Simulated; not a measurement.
# Ta2BrF3: what a guessed cell relaxes into, part 3 of 3

The task: take a trial cell of Ta2BrF3 to zero force and stress.

DFT PBE, scalar-relativistic, plane waves, PAW. The steps go on from the part before.

**6. Full relaxation**

The end of the coarse run is made exact in the group found at a tolerance of 0.06 Å and reduced to its primitive cell.

The input, input.yaml:

```yaml
crystal:
  lattice:
    - [5.034980385, 0.0, 0.0]
    - [-2.5174901925, 4.360420921, 0.0]
    - [0.0, 0.0, 3.8083441955]
  atoms:
    - { symbol: Ta, position: [0.3333333333, 0.6666666667, 0.0] }
    - { symbol: Ta, position: [0.6666666667, 0.3333333333, 0.0] }
    - { symbol: Br, position: [0.0, 0.0, 0.0] }
    - { symbol: F, position: [0.5, 0.0, 0.5] }
    - { symbol: F, position: [0.0, 0.5, 0.5] }
    - { symbol: F, position: [0.5, 0.5, 0.5] }
basis:
  ecutwfc: 420
kpoints:
  mp_grid: { grid: [12, 12, 10] }
hamiltonian:
  xc: pbe
scf:
  occupations: { method: gaussian, width: 0.1 }
output:
  forces: true
  stress: true
  eigenvalues: true
relax:
  adjacent_minimum: "off"
  f_tol: 0.01
  max_steps: 80
  cell: { stress_tol: 0.05 }
```

On the command line:

```bash
dft run input.yaml --threads 1 --pin off --max-ram 2048MiB --backend cpu --events-out ev --progress --plain --runs-dir out
```

The program printed:

```text
Warning: RAYON_NUM_THREADS=1 ignored (pool sized by the plan → 1); use --threads N
Engine: dft, x86_64-unknown-linux-gnu
Pseudopotentials: kind: paw
Pseudopotential: Ta, paw, valence charge 13, recommended cutoff 420 eV (normal), Ta.paw
Pseudopotential: Br, paw, valence charge 7, recommended cutoff 420 eV (normal), Br.paw
Pseudopotential: F, paw, valence charge 7, recommended cutoff 420 eV (normal), F.paw
Functional definition: PBE
  parameter kappa = 0.804
  parameter beta = 0.06672455060314922
  exchange = pbe_x(kappa = kappa, mu = beta*pi^2/3)
  correlation = pbe_c(beta = beta)
Crystal: 6 atoms, lattice volume = 83.611 Å³
Basis set: ecut = 420 eV, 1627 PW (Γ), exchange–correlation on 72×72×54 points (8 copies of the dense FFT grid, shifted against one another)
Bands: 33, of which v1, the nominal top of the filled ones, is band 27 counted from 1 (26 counted from 0)
Symmetry: 24 space group operations
Space group: P6/mmm (ITA 191), of the structure as read, at distance tolerance 4.4e-5 Å
k-points: 114 of 1440
Non-local potential: Ta, projectors of the file, l = 0: 3, l = 1: 2, l = 2: 2, l = 3: 1
Non-local potential: Br, projectors of the file, l = 0: 2, l = 1: 2, l = 2: 2
Non-local potential: F, projectors of the file, l = 0: 2, l = 1: 2, l = 2: 1
PAW form: soft (Blöchl's): semilocal exchange-correlation on the pseudo side does not see the compensation charge
PAW one-centre angular grid: Ta, 590 points (default); XC on 64 Gauss nodes
PAW one-centre angular grid: Br, 110 points (default); XC on 64 Gauss nodes
PAW one-centre angular grid: F, 110 points (default); XC on 64 Gauss nodes
Initial density: superposition of atomic densities (neutral atoms: chi_scale 0, normalization atom), corrected by the library's trained network
Initial wavefunctions: pseudopotential atomic-orbital guess
Functional: x = pbe(κ = 0.804, μ = 0.2195149727645171), c = pbe(β = 0.06672455060314922)
SCF iter   1: F=—  HF=-25071.327865 eV  |F-HF|=—  |Δ(HF+E_count)|=         —  Δρ=1.06e-2  dr2=7.67e-2  ethr=1.77e-3  ⟨swp⟩=6.0  Hψ=16098  notcnv=0
preconditioner: auto → Kerker (q_TF=auto, 2.537 Å⁻¹)  [metal: Δε(μ)=0.006 eV  Ē_g=8.227 eV  σ=0.100 eV  W_gap=0.04  n_scr=26 (ndim 8)  ℏωp=23.0 eV  f_vac=0.007  D(μ)=1.15/eV (n_scr^D=6)]
SCF iter   2: F=—  HF=-25071.317960 eV  |F-HF|=—  |Δ(HF+E_count)|=   9.90e-3  Δρ=5.91e-3  dr2=2.83e-2  ethr=1.42e-4  ⟨swp⟩=2.0  Hψ=5664  notcnv=0  defer=2
SCF iter   3: F=—  HF=-25071.312785 eV  |F-HF|=—  |Δ(HF+E_count)|=   5.18e-3  Δρ=1.11e-3  dr2=1.92e-3  ethr=5.24e-5  ⟨swp⟩=2.0  Hψ=4948  notcnv=0  defer=2
SCF iter   4: F=—  HF=-25071.312406 eV  |F-HF|=—  |Δ(HF+E_count)|=   3.78e-4  Δρ=5.11e-4  dr2=3.78e-4  ethr=3.56e-6  ⟨swp⟩=2.1  Hψ=5284  notcnv=0  defer=2
SCF iter   5: F=—  HF=-25071.312346 eV  |F-HF|=—  |Δ(HF+E_count)|=   6.02e-5  Δρ=1.49e-4  dr2=3.83e-5  ethr=7.00e-7  ⟨swp⟩=2.0  Hψ=5416  notcnv=0  defer=2
SCF iter   6: F=—  HF=-25071.312406 eV  |F-HF|=—  |Δ(HF+E_count)|=   6.06e-5  Δρ=5.34e-5  dr2=3.45e-6  ethr=7.10e-8  ⟨swp⟩=2.0  Hψ=5461  notcnv=0  defer=5
SCF iter   7: F=—  HF=-25071.312408 eV  |F-HF|=—  |Δ(HF+E_count)|=   1.22e-6  Δρ=1.60e-5  dr2=2.46e-7  ethr=6.38e-9  ⟨swp⟩=2.1  Hψ=5544  notcnv=0  defer=5
SCF iter   8: F=-25071.312408 eV  HF=-25071.312408 eV  |F-HF|=1.23e-8  |Δ(HF+E_count)|=   4.93e-8  Δρ=4.54e-6  dr2=2.93e-8  ethr=1.85e-10  ⟨swp⟩=9.5  Hψ=16765  notcnv=0
SCF 1 converged in 8 iterations: F = -25071.312408 eV  dr2 = 2.93e-8
relax step   1: F+E_penalty+E_count = -25071.31240768 eV  Δ(F+E_penalty+E_count) = +0.000e0 eV  max|allowed force component| = 2.776e-17 eV/Å  Δτ_max = 0.0000 Å  P = -0.142 GPa  Ω = 83.611 Å³  (8 SCF iters, dr2 threshold 1.00e-7 eV, accepted)
Crystal: 6 atoms, lattice volume = 83.781 Å³
Basis set: ecut = 420 eV, 1663 PW (Γ), exchange–correlation on 72×72×54 points (8 copies of the dense FFT grid, shifted against one another)
Initial density: handed on by an earlier stage of this run
Initial wavefunctions: those handed on with the density
iter 1 solved again at ethr=2.56e-6 eV; its pass at ethr=3.10e-3 eV (dr2=1.38e-3 eV) is discarded
SCF iter   1: F=—  HF=-25071.310561 eV  |F-HF|=—  |Δ(HF+E_count)|=         —  Δρ=1.50e-3  dr2=1.38e-3  ethr=2.56e-6  ⟨swp⟩=2.0  Hψ=21538  notcnv=0
preconditioner: auto → Kerker (q_TF=auto, 2.536 Å⁻¹)  [metal: Δε(μ)=0.011 eV  Ē_g=8.233 eV  σ=0.100 eV  W_gap=0.06  n_scr=26 (ndim 8)  ℏωp=22.9 eV  f_vac=0.002  D(μ)=1.10/eV (n_scr^D=6)]
SCF iter   2: F=—  HF=-25071.310323 eV  |F-HF|=—  |Δ(HF+E_count)|=   2.38e-4  Δρ=8.43e-4  dr2=5.30e-4  ethr=2.55e-6  ⟨swp⟩=1.1  Hψ=3777  notcnv=0
SCF iter   3: F=—  HF=-25071.310266 eV  |F-HF|=—  |Δ(HF+E_count)|=   5.64e-5  Δρ=1.38e-4  dr2=3.61e-5  ethr=9.82e-7  ⟨swp⟩=2.2  Hψ=5768  notcnv=0
SCF iter   4: F=—  HF=-25071.310261 eV  |F-HF|=—  |Δ(HF+E_count)|=   5.43e-6  Δρ=7.16e-5  dr2=7.86e-6  ethr=6.69e-8  ⟨swp⟩=2.1  Hψ=5167  notcnv=0
SCF iter   5: F=—  HF=-25071.310260 eV  |F-HF|=—  |Δ(HF+E_count)|=   1.15e-6  Δρ=2.75e-5  dr2=8.24e-7  ethr=1.46e-8  ⟨swp⟩=2.0  Hψ=5524  notcnv=0
SCF iter   6: F=-25071.310260 eV  HF=-25071.310260 eV  |F-HF|=2.24e-8  |Δ(HF+E_count)|=   1.31e-7  Δρ=1.05e-5  dr2=1.13e-7  ethr=1.11e-9  ⟨swp⟩=5.8  Hψ=14959  notcnv=0
SCF 2 converged in 6 iterations: F = -25071.310260 eV  dr2 = 1.13e-7
relax step   2: F+E_penalty+E_count = -25071.31025980 eV  Δ(F+E_penalty+E_count) = +2.148e-3 eV  max|allowed force component| = 1.311e-17 eV/Å  Δτ_max = 0.0000 Å  P = -0.495 GPa  Ω = 83.781 Å³  energy of the carried Pulay correction = -8.710e-4 eV  (6 SCF iters, dr2 threshold 6.00e-7 eV, rejected (line search))
Crystal: 6 atoms, lattice volume = 83.564 Å³
iter 1 solved again at ethr=7.77e-7 eV; its pass at ethr=3.10e-3 eV (dr2=4.19e-4 eV) is discarded
SCF iter   1: F=—  HF=-25071.313806 eV  |F-HF|=—  |Δ(HF+E_count)|=         —  Δρ=8.91e-4  dr2=5.36e-4  ethr=7.77e-7  ⟨swp⟩=3.0  Hψ=20555  notcnv=0
preconditioner: auto → Kerker (q_TF=auto, 2.537 Å⁻¹)  [metal: Δε(μ)=0.019 eV  Ē_g=8.228 eV  σ=0.100 eV  W_gap=0.11  n_scr=26 (ndim 8)  ℏωp=23.0 eV  f_vac=0.002  D(μ)=1.08/eV (n_scr^D=6)]
SCF iter   2: F=—  HF=-25071.313716 eV  |F-HF|=—  |Δ(HF+E_count)|=   9.03e-5  Δρ=5.04e-4  dr2=2.23e-4  ethr=7.77e-7  ⟨swp⟩=1.2  Hψ=3784  notcnv=0
SCF iter   3: F=—  HF=-25071.313654 eV  |F-HF|=—  |Δ(HF+E_count)|=   6.27e-5  Δρ=9.18e-5  dr2=1.63e-5  ethr=4.13e-7  ⟨swp⟩=2.1  Hψ=5524  notcnv=0
SCF iter   4: F=—  HF=-25071.313717 eV  |F-HF|=—  |Δ(HF+E_count)|=   6.37e-5  Δρ=3.34e-5  dr2=1.69e-6  ethr=3.02e-8  ⟨swp⟩=2.0  Hψ=5564  notcnv=0
SCF iter   5: F=—  HF=-25071.313716 eV  |F-HF|=—  |Δ(HF+E_count)|=   1.60e-6  Δρ=1.96e-5  dr2=2.52e-7  ethr=3.13e-9  ⟨swp⟩=2.0  Hψ=5570  notcnv=0
SCF iter   6: F=—  HF=-25071.313716 eV  |F-HF|=—  |Δ(HF+E_count)|=   4.89e-8  Δρ=6.32e-6  dr2=2.86e-8  ethr=4.66e-10  ⟨swp⟩=2.6  Hψ=5686  notcnv=0
SCF iter   7: F=—  HF=-25071.313716 eV  |F-HF|=—  |Δ(HF+E_count)|=   1.95e-8  Δρ=1.42e-6  dr2=1.10e-9  ethr=5.30e-11  ⟨swp⟩=2.5  Hψ=5834  notcnv=0
SCF iter   8: F=-25071.313716 eV  HF=-25071.313716 eV  |F-HF|=7.28e-12  |Δ(HF+E_count)|=   1.20e-9  Δρ=2.17e-7  dr2=3.64e-11  ethr=1.00e-12  ⟨swp⟩=4.4  Hψ=18370  notcnv=0
SCF 3 converged in 8 iterations: F = -25071.313716 eV  dr2 = 3.64e-11
relax step   3: F+E_penalty+E_count = -25071.31371572 eV  Δ(F+E_penalty+E_count) = -1.308e-3 eV  max|allowed force component| = 3.701e-17 eV/Å  Δτ_max = 0.0000 Å  P = -0.095 GPa  Ω = 83.564 Å³  energy of the carried Pulay correction = -2.589e-5 eV  (8 SCF iters, accepted)
Crystal: 6 atoms, lattice volume = 83.519 Å³
iter 1 solved again at ethr=2.85e-8 eV; its pass at ethr=3.10e-3 eV (dr2=1.54e-5 eV) is discarded
SCF iter   1: F=—  HF=-25071.313797 eV  |F-HF|=—  |Δ(HF+E_count)|=         —  Δρ=1.06e-4  dr2=1.64e-5  ethr=2.85e-8  ⟨swp⟩=2.0  Hψ=18115  notcnv=0
preconditioner: auto → Kerker (q_TF=auto, 2.537 Å⁻¹)  [metal: Δε(μ)=0.019 eV  Ē_g=8.234 eV  σ=0.100 eV  W_gap=0.11  n_scr=26 (ndim 8)  ℏωp=23.0 eV  f_vac=0.002  D(μ)=1.07/eV (n_scr^D=6)]
SCF iter   2: F=—  HF=-25071.313857 eV  |F-HF|=—  |Δ(HF+E_count)|=   6.04e-5  Δρ=5.77e-5  dr2=6.48e-6  ethr=2.85e-8  ⟨swp⟩=1.6  Hψ=3890  notcnv=0
SCF iter   3: F=—  HF=-25071.313855 eV  |F-HF|=—  |Δ(HF+E_count)|=   2.35e-6  Δρ=2.45e-5  dr2=1.13e-6  ethr=1.20e-8  ⟨swp⟩=2.0  Hψ=5383  notcnv=0
SCF iter   4: F=—  HF=-25071.313855 eV  |F-HF|=—  |Δ(HF+E_count)|=   3.69e-7  Δρ=7.86e-6  dr2=6.81e-8  ethr=2.10e-9  ⟨swp⟩=2.0  Hψ=5628  notcnv=0
iter 5 did not close the SCF: its close was put off for the readings that it lacked (scf_convergence_deferred on its scf_iter line)
SCF iter   5: F=-25071.313855 eV  HF=-25071.313855 eV  |F-HF|=1.91e-9  |Δ(HF+E_count)|=   2.36e-9  Δρ=1.84e-6  dr2=3.39e-9  ethr=1.26e-10  ⟨swp⟩=2.1  Hψ=5708  notcnv=0
SCF iter   6: F=-25071.313855 eV  HF=-25071.313855 eV  |F-HF|=1.06e-10  |Δ(HF+E_count)|=   2.28e-9  Δρ=5.05e-7  dr2=3.83e-10  ethr=6.28e-12  ⟨swp⟩=2.8  Hψ=13540  notcnv=0
SCF 4 converged in 6 iterations: F = -25071.313855 eV  dr2 = 3.83e-10
relax step   4: F+E_penalty+E_count = -25071.31385454 eV  Δ(F+E_penalty+E_count) = -1.388e-4 eV  max|allowed force component| = 1.156e-17 eV/Å  Δτ_max = 0.0000 Å  P = -0.022 GPa  Ω = 83.519 Å³  energy of the carried Pulay correction = +9.402e-5 eV  (6 SCF iters, dr2 threshold 4.84e-8 eV, accepted)
Initial wavefunctions: pseudopotential atomic-orbital guess (no wavefunctions were taken with the density)
iter 1 solved again at ethr=2.92e-8 eV; its pass at ethr=3.10e-3 eV (dr2=1.58e-5 eV) is discarded
SCF iter   1: F=—  HF=-25071.313703 eV  |F-HF|=—  |Δ(HF+E_count)|=         —  Δρ=2.20e-5  dr2=4.85e-8  ethr=2.92e-8  ⟨swp⟩=4.9  Hψ=30404  notcnv=0
preconditioner: auto → Kerker (q_TF=auto, 2.537 Å⁻¹)  [metal: Δε(μ)=0.019 eV  Ē_g=8.237 eV  σ=0.100 eV  W_gap=0.11  n_scr=26 (ndim 8)  ℏωp=23.0 eV  f_vac=0.003  D(μ)=1.07/eV (n_scr^D=6)]
SCF iter   2: F=—  HF=-25071.313767 eV  |F-HF|=—  |Δ(HF+E_count)|=   6.40e-5  Δρ=1.20e-5  dr2=1.49e-8  ethr=8.98e-11  ⟨swp⟩=3.5  Hψ=7837  notcnv=0
SCF iter   3: F=—  HF=-25071.313767 eV  |F-HF|=—  |Δ(HF+E_count)|=   4.40e-8  Δρ=1.10e-6  dr2=7.55e-10  ethr=2.77e-11  ⟨swp⟩=2.0  Hψ=5592  notcnv=0
SCF iter   4: F=—  HF=-25071.313767 eV  |F-HF|=—  |Δ(HF+E_count)|=  1.09e-11  Δρ=4.49e-7  dr2=2.00e-10  ethr=1.40e-12  ⟨swp⟩=2.5  Hψ=5584  notcnv=0
iter 5 did not close the SCF: its close was put off for the readings that it lacked (scf_convergence_deferred on its scf_iter line)
SCF iter   5: F=-25071.313767 eV  HF=-25071.313767 eV  |F-HF|=7.28e-12  |Δ(HF+E_count)|=  7.28e-12  Δρ=2.69e-7  dr2=3.40e-11  ethr=1.00e-12  ⟨swp⟩=1.7  Hψ=3896  notcnv=0
SCF iter   6: F=-25071.313767 eV  HF=-25071.313767 eV  |F-HF|=7.28e-12  |Δ(HF+E_count)|=  3.64e-12  Δρ=1.58e-7  dr2=1.19e-11  ethr=1.00e-12  ⟨swp⟩=4.1  Hψ=13724  notcnv=0
SCF 5 converged in 6 iterations: F = -25071.313767 eV  dr2 = 1.19e-11
relax step   5: F+E_penalty+E_count = -25071.31376726 eV  Δ(F+E_penalty+E_count) = +8.728e-5 eV  max|allowed force component| = 1.388e-17 eV/Å  Δτ_max = 0.0000 Å  P = -0.025 GPa  Ω = 83.519 Å³  stress off target by 4.03e-2 GPa  SCF on the basis re-selected at this cell (its energy is not comparable with the rows above)  (6 SCF iters)
basis re-selected at this cell: Δ(F+E_penalty+E_count) = +8.728e-5 eV, ΔP = -0.003 GPa vs the last step (what re-selecting the basis moved, of the pressure what is left beyond the Pulay correction that the steps carried, after the strain that the cell walked since its last selection, with what the two solves' SCF thresholds leave and, on support functions, any second-order correction that the steps lacked; it is no measure of the basis error at this ecutwfc). This SCF's stress stands 4.03e-2 GPa from its target on what of the cell is left free (relax.cell.stress_tol is 5.00e-2 GPa) and its largest allowed force component is 1.39e-17 eV/Å (relax.f_tol is 1.00e-2 eV/Å): within both
SCF converged after 6 iterations
Free energy (F): -25071.313767 eV
Harris-Foulkes:  -25071.313767 eV  (|F-HF|=7.28e-12)
Internal energy: -25071.308405 eV  (E = F + TS)
E sigma→0 (E₀):  -25071.311086 eV
Entropy (-TS):   -0.005362 eV (-0.894 meV/atom)
Fermi energy:    13.602631 eV
--- Per-component energies (eV) ---
  E_band       = -350.068564
  E_kinetic    = 1486.237776
  E_local      = -3271.274471  (includes V_loc(G=0)·N_el)
  E_nonlocal   = 318.144385
  E_hartree    = 1183.479406
  E_xc         = -939.219799
  E_vxc        = -816.670483  (∫ρ·V_xc dr)
  E_paw        = -19639.932556  (= ΣΔE_a)
  E_vpaw       = -433.471064  (= ΣTr[D̂ρ^β])
  E_aug_tail   = 0.006599  (compensation charges beyond the density's cutoff)
  E_ewald      = -4208.749744
  E_smearing   = -0.005362  (= −TS)
  E_closure    = -0.000000  (closes the sum)
  Σ components = -25071.313767   (vs F -25071.313767, Δ=0.00e0)
--- Forces (eV/Å), atoms counted from 1 ---
  atom   1  Ta    -0.00000000     0.00000000     0.00000000
  atom   2  Ta     0.00000000    -0.00000000     0.00000000
  atom   3  Br     0.00000000     0.00000000     0.00000000
  atom   4  F      0.00000000     0.00000000     0.00000000
  atom   5  F     -0.00000000    -0.00000000     0.00000000
  atom   6  F     -0.00000000     0.00000000     0.00000000
  max |Σ_I F_I| component: 4.63e-18 eV/Å
--- Stress (GPa, compression-positive) ---
       -0.016872      -0.000000      -0.000000
       -0.000000      -0.016872       0.000000
       -0.000000       0.000000      -0.040269
  P = ⅓ Tr σ = -0.0247 GPa (-0.247 kbar)
--- Band table (eV; the first three rows and the last of 114) ---
  k-point 0: bands = ["-55.8788", "-55.8204", "-22.8268", "-22.7062", "-22.3586", "-22.3586", "-21.8945", "-21.8945", "-13.2098", "-12.2671", "-12.2671", "-3.4426", "2.9046", "4.7547", "4.7547", "4.8527", "4.8527", "5.0769", "7.0219", "7.0219", "7.5162", "8.4746", "8.4746", "10.2118", "10.7347", "13.1545", "13.1545", "13.8537", "14.2546", "14.2546", "15.6320", "15.6320", "16.4267"]
  k-point 1: bands = ["-55.8787", "-55.8203", "-22.8390", "-22.7114", "-22.3560", "-22.3560", "-21.8940", "-21.8940", "-13.1754", "-12.2793", "-12.2793", "-3.4368", "2.9944", "4.8035", "4.8035", "4.8737", "4.8737", "4.9529", "6.9964", "6.9964", "7.5188", "8.3965", "8.3965", "9.9797", "10.8480", "13.1802", "13.1802", "14.1338", "14.3996", "14.3996", "15.4481", "15.4481", "16.2944"]
  k-point 2: bands = ["-55.8784", "-55.8200", "-22.8706", "-22.7252", "-22.3493", "-22.3493", "-21.8926", "-21.8926", "-13.0848", "-12.3111", "-12.3111", "-3.4225", "3.2390", "4.6548", "4.9267", "4.9267", "4.9343", "4.9343", "6.9498", "6.9498", "7.5253", "8.1856", "8.1856", "9.4748", "11.0866", "13.2484", "13.2484", "14.7753", "14.7753", "14.8949", "15.0248", "15.0248", "15.9153"]
  k-point 113: bands = ["-55.8486", "-55.8486", "-22.8567", "-22.8567", "-22.3892", "-22.1131", "-22.1131", "-21.8310", "-12.6264", "-12.6264", "-12.4018", "-3.1950", "4.1829", "4.1829", "4.9603", "4.9603", "5.2014", "5.2899", "6.3789", "6.7731", "6.7731", "8.0568", "8.0568", "9.3310", "12.0648", "12.0648", "12.3177", "13.9108", "14.2517", "14.2517", "15.8648", "15.8648", "16.0306"]
--- Relaxed structure (4 steps of the walk, 3 accepted, 1 SCFs on fresh bases) ---
  F+E_penalty+E_count = -25071.31376726 eV   max|allowed force component| = 1.388e-17 eV/Å   (the final SCF, on the basis selected at the relaxed cell)
  cell:  # Å, volume = 83.5187 Å³
    - [5.04137036503627, 0.0, 0.0]
    - [-2.520685182518135, 4.365954806007439, 0.0]
    - [0.0, 0.0, 3.79451305381738]
  atoms:
    - { symbol: Ta, position: [0.3333333333333333, 0.6666666666666667, 0.0] }
    - { symbol: Ta, position: [0.6666666666666667, 0.33333333333333337, 0.0] }
    - { symbol: Br, position: [4.7769131573003564e-36, -4.073695193113112e-37, 0.0] }
    - { symbol: F, position: [0.5, -6.086579876769002e-37, 0.5] }
    - { symbol: F, position: [5.551115123125783e-17, 0.5000000000000001, 0.5] }
    - { symbol: F, position: [0.5, 0.5000000000000001, 0.5] }
```

Wall time 43 s (1 thread of Intel Xeon 6975P-C (Granite Rapids), shared host); peak memory 0.55 GiB.

Relaxation path:

| step | energy from step 1 (eV/cell) | largest force component (eV/Å) | pressure (GPa) | volume (Å³) |
| --- | --- | --- | --- | --- |
| 1 | 0.0000 | 0.0000 | -0.14 | 83.61 |
| 2 | 0.0021 | 0.0000 | -0.49 | 83.78 |
| 3 | -0.0013 | 0.0000 | -0.10 | 83.56 |
| 4 | -0.0014 | 0.0000 | -0.02 | 83.52 |
| 5 | -0.0014 | 0.0000 | -0.02 | 83.52 |

Step 1 is the start. Step 5 repeats the geometry before it on a plane-wave basis chosen anew for that cell, so its energy need not be comparable with the rows above. Step 2 was tried and not accepted.

|  | before | after | change |
| --- | --- | --- | --- |
| a (Å) | 5.035 | 5.041 | +0.1 % |
| b (Å) | 5.035 | 5.041 | +0.1 % |
| c (Å) | 3.808 | 3.795 | -0.4 % |
| volume (Å³/atom) | 13.94 | 13.92 | -0.1 % |
| shortest distance (Å) | 2.396 | 2.391 | -0.2 % |
| space group (0.01 Å) | P6/mmm | P6/mmm | same |

The run keeps the 24 symmetry operations of the start, so it could not have lowered the symmetry.

**7. Results**

The summary covers parts 1 to 3. Changes of volume or cell count from the first structure of part 1.

```
                                                              quantity                                                                       value
                                symmetry at the end (tolerance 0.05 Å)                                                space group P6/mmm (No. 191)
                                                     conventional cell  a = 5.041 Å, b = 5.041 Å, c = 3.795 Å, α = 90.00°, β = 90.00°, γ = 120.00°
                                                                volume                                                               13.92 Å³/atom
energy over the elements (uncorrected; H, N, O, F and Cl as molecules)                                                               -1.14 eV/atom
                                                       gap on the mesh                                                                none (metal)
```

What this shows: The space group P6/mmm (No. 191) is kept, and the volume per atom shrinks by 23.1 % from the first guess. A negative formation energy is needed for stability but isn't enough; other structures and compounds were not set against it here. No finished test with a distortion of lower symmetry is shown, so the end may be a saddle point. The runs treat Ta without spin-orbit coupling. Other magnetic orders were not searched.
